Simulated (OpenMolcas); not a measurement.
# Ag⁴⁺ among point charges: CASSCF and CASPT2 levels and susceptibility, part 2 of 2

How does a field of 4 point charges split the states of Ag⁴⁺, and what χT follows?

OpenMolcas 26.06; ANO-RCC-VDZP, DKH2, active space 7 electrons in 5 orbitals (4d), orbitals: per spin and parity. Surroundings: 4 point charges of -0.8 e arranged as a tetrahedron (Td), 2.05 Å from the ion.

## 6. CASPT2: IPEA 0.25, imaginary shift 0.1 (closed shells correlated: 4s 4p)

a.inp

```
>>> COPY JOB001 $Project.JobIph
&CASPT2
Multistate=10 1 2 3 4 5 6 7 8 9 10
NoMult
Frozen=14
IPEA=0.25
Imaginary=0.1
MaxIter=60
WThr=0.0 0.3 0.05
PrWF=0.5
NoMix
>>> COPY JOB002 $Project.JobIph
&CASPT2
Multistate=40 1 2 3 4 5 6 7 8 9 10 11 12 13 14 15 16 17 18 19 20 21 22
23 24 25 26 27 28 29 30 31 32 33 34 35 36 37 38 39 40
NoMult
Frozen=14
IPEA=0.25
Imaginary=0.1
MaxIter=60
WThr=0.0 0.3 0.05
PrWF=0.5
NoMix
```

Command:

```console
OMP_NUM_THREADS=1 MOLCAS_MEM=1689 MOLCAS_PROJECT=a pymolcas a.inp > a.log
```

The program printed:

```text
Orbital specifications:
      -----------------------

      Symmetry species                           1
                                                 a
      Frozen orbitals                           14
      Inactive orbitals                          4
      Active orbitals                            5
      Secondary orbitals                        20
      Deleted orbitals                           0
      Number of basis functions                 43
Type of calculation                        SS-CASPT2
      Fock operator                              state-specific
      IPEA shift                                 0.25
      Real shift                                 0.00
      Imaginary shift                            0.10
      The input orbitals will be transformed to quasi-canonical
Reference energy:       -5311.1680453607
      E2 (Non-variational):      -0.2428575152
      Shift correction:          -0.0000747060
      E2 (Variational):          -0.2429322212
      Total energy:           -5311.4109775819
      Residual norm:              0.0000007210
      Reference weight:           0.96033
      Contributions to the CASPT2 correlation energy
      Active & Virtual Only:         -0.0920877752
      One Inactive Excited:          -0.1101940968
      Two Inactive Excited:          -0.0405756431
Reference energy:       -5311.1639916843
      E2 (Non-variational):      -0.2432317145
      Shift correction:          -0.0000754939
      E2 (Variational):          -0.2433072084
      Total energy:           -5311.4072988928
      Residual norm:              0.0000008114
      Reference weight:           0.96014
      Contributions to the CASPT2 correlation energy
      Active & Virtual Only:         -0.0923226796
      One Inactive Excited:          -0.1102290350
      Two Inactive Excited:          -0.0406800000
::    CASPT2 Root  1     Total energy:  -5311.41097758
::    CASPT2 Root  2     Total energy:  -5311.40729889
::    CASPT2 Root  3     Total energy:  -5311.40771324
::    CASPT2 Root  4     Total energy:  -5311.40731100
::    CASPT2 Root  5     Total energy:  -5311.40362481
::    CASPT2 Root  6     Total energy:  -5311.40366647
::    CASPT2 Root  7     Total energy:  -5311.40425076
::    CASPT2 Root  8     Total energy:  -5311.34179479
::    CASPT2 Root  9     Total energy:  -5311.34170209
::    CASPT2 Root 10     Total energy:  -5311.34168580
Orbital specifications:
      -----------------------

      Symmetry species                           1
                                                 a
      Frozen orbitals                           14
      Inactive orbitals                          4
      Active orbitals                            5
      Secondary orbitals                        20
      Deleted orbitals                           0
      Number of basis functions                 43
Type of calculation                        SS-CASPT2
      Fock operator                              state-specific
      IPEA shift                                 0.25
      Real shift                                 0.00
      Imaginary shift                            0.10
      The input orbitals will be transformed to quasi-canonical
Reference energy:       -5311.0855419857
      E2 (Non-variational):      -0.2500780123
      Shift correction:          -0.0000791912
      E2 (Variational):          -0.2501572035
      Total energy:           -5311.3356991892
      Residual norm:              0.0000003877
      Reference weight:           0.95863
      Contributions to the CASPT2 correlation energy
      Active & Virtual Only:         -0.0941512587
      One Inactive Excited:          -0.1138837239
      Two Inactive Excited:          -0.0420430297
Reference energy:       -5311.0855419857
      E2 (Non-variational):      -0.2502500384
      Shift correction:          -0.0000794597
      E2 (Variational):          -0.2503294980
      Total energy:           -5311.3358714837
      Residual norm:              0.0000003891
      Reference weight:           0.95857
      Contributions to the CASPT2 correlation energy
      Active & Virtual Only:         -0.0941700191
      One Inactive Excited:          -0.1140418897
      Two Inactive Excited:          -0.0420381296
::    CASPT2 Root  1     Total energy:  -5311.33569919
::    CASPT2 Root  2     Total energy:  -5311.33587148
::    CASPT2 Root  3     Total energy:  -5311.33550206
::    CASPT2 Root  4     Total energy:  -5311.33560547
::    CASPT2 Root  5     Total energy:  -5311.33545673
::    CASPT2 Root  6     Total energy:  -5311.33608367
::    CASPT2 Root  7     Total energy:  -5311.33433302
::    CASPT2 Root  8     Total energy:  -5311.33432253
::    CASPT2 Root  9     Total energy:  -5311.33432799
::    CASPT2 Root 10     Total energy:  -5311.31570068
::    CASPT2 Root 11     Total energy:  -5311.31573342
::    CASPT2 Root 12     Total energy:  -5311.31561962
::    CASPT2 Root 13     Total energy:  -5311.31033449
::    CASPT2 Root 14     Total energy:  -5311.31033837
::    CASPT2 Root 15     Total energy:  -5311.31038859
::    CASPT2 Root 16     Total energy:  -5311.30838231
::    CASPT2 Root 17     Total energy:  -5311.30826866
::    CASPT2 Root 18     Total energy:  -5311.31050680
::    CASPT2 Root 19     Total energy:  -5311.31053883
::    CASPT2 Root 20     Total energy:  -5311.31073242
::    CASPT2 Root 21     Total energy:  -5311.31108864
::    CASPT2 Root 22     Total energy:  -5311.31139231
::    CASPT2 Root 23     Total energy:  -5311.31118342
::    CASPT2 Root 24     Total energy:  -5311.30693892
::    CASPT2 Root 25     Total energy:  -5311.30708022
::    CASPT2 Root 26     Total energy:  -5311.30687235
::    CASPT2 Root 27     Total energy:  -5311.30541004
::    CASPT2 Root 28     Total energy:  -5311.30546826
::    CASPT2 Root 29     Total energy:  -5311.24810685
::    CASPT2 Root 30     Total energy:  -5311.24701701
```

This run: 3.7 s of run time, 1 thread of Arm Neoverse V2, shared host.

SS-CASPT2: lowest energy less the reference's lowest, -0.2429 hartree; reference weights 0.955 to 0.960.

States without spin-orbit coupling:

```
state  degeneracy  E (cm-1)  free-ion L (%)
  4A2           1         0         F (100)
  4T2           3       776         F (100)
  4T1           3      1565         F (100)
  4T1           3     15199         P (100)
  2A1           1     16437         G (100)
   2E           2     16503          G (97)
  2T1           3     16561          G (98)
  2T2           3     16823         G (100)
  2T1           3     20914          H (62)
  2T1           3     21894          H (64)
  2T1           3     22032          H (72)
  2T2           3     22084          H (97)
   2E           2     22530          H (95)
  2T2           3     22828          D (97)
   2E           2     23163          D (96)
  2A2           1     35746         F (100)
  2T2           3     35963         F (100)
  2T1           3     36080         F (100)
   2E           2     56232         D (100)
  2T2           3     56360         D (100)
```

With spin-orbit coupling:

| E (cm-1) | Degeneracy | Label | 2S+1 | g |
| --- | --- | --- | --- | --- |
| 0 | 4 | Γ8 | 4 |  |
| 550 | 4 | Γ8 | 4 |  |
| 800 | 2 | Γ6 | 4 | 4.63 4.63 4.63 |
| 4180 | 2 | Γ6 | 4 | 2.66 2.66 2.66 |
| 4260 | 2 | Γ7 | 4 | 3.95 3.95 3.95 |
| 4270 | 4 | Γ8 | 4 |  |
| 6340 | 4 | Γ8 | 4 |  |
| 6780 | 2 | Γ7 | 4 | 1.97 1.97 1.97 |
| 7940 | 4 | Γ8 | 4 |  |
| 16500 | 4 | Γ8 | 4 |  |
| 17000 | 4 | Γ8 | 4 |  |
| 17050 | 2 | Γ7 | 4 | 2.64 2.64 2.64 |
| 17620 | 2 | Γ6 | 2 | 3.95 3.95 3.95 |
| 17880 | 4 | Γ8 | 2 |  |
| 18310 | 4 | Γ8 | 2 |  |
| 19430 | 2 | Γ6 | 4 | 2.40 2.40 2.40 |
| 21560 | 2 | Γ6 | 2 | 2.05 2.05 2.05 |
| 21610 | 4 | Γ8 | 2 |  |
| 21810 | 2 | Γ7 | 2 | 2.64 2.64 2.64 |
| 23550 | 4 | Γ8 | 2 |  |
| 24170 | 4 | Γ8 | 2 |  |
| 24320 | 2 | Γ6 | 2 | 3.94 3.94 3.94 |
| 24450 | 2 | Γ7 | 2 | 3.97 3.97 3.97 |
| 24600 | 4 | Γ8 | 2 |  |

Powder χT (cm³ K/mol): 4.12 at 2 K, 4.13 at 5 K, 4.15 at 10 K, 4.18 at 20 K, 4.28 at 50 K, 4.45 at 100 K, 4.60 at 150 K, 4.75 at 200 K, 4.87 at 250 K, 4.97 at 300 K.

## 7. The methods side by side

A. CASSCF
B. SS-CASPT2, IPEA 0.25, imaginary shift 0.1 (closed shells correlated: 4s 4p)

```
method  ground state  first state of that spin (cm-1)  first gap with spin-orbit (cm-1)  χT at 300 K
     A           4A2                        4T2 889.7                             581.8         4.96
     B           4A2                        4T2 776.2                             554.7         4.97
```

## 8. Summary of results

This closing draws on all 2 parts.

```
                                            quantity                                                                        value
                                              method  SS-CASPT2, IPEA 0.25, imaginary shift 0.1 (closed shells correlated: 4s 4p)
                              spin-free ground state                                              4A2, 1-fold in its orbital part
first state of the same spin within the active space                                                              4T2 at 776 cm⁻¹
                                        lowest level                                                                    4-fold Γ8
                                          next level                                                                   554.7 cm⁻¹
                                         χT at 300 K                                                               4.97 cm³ K/mol
                           effective moment at 300 K                                                                      6.31 μB
```

Cost by method:

```
                                              method  time of its own steps  time with the reference
                                           A. CASSCF                  8.9 s                    8.9 s
B. SS-CASPT2, IPEA 0.25, imaginary shift 0.1, +4s 4p                  3.7 s                     13 s
```

Times are of one thread on a shared host.

**Reading.** The spin-free ground state (4A2) comes to 100 % from free-ion F terms and keeps the highest spin of the shell. χT at 300 K is 4.97, against 1.88 cm³ K/mol for the spin alone, so orbital moment adds to it. CASPT2 does not keep the components of a term degenerate, and the means are used. The field of point charges can differ much from that of real complexes. This is an electrostatic model: the charges have no orbitals.
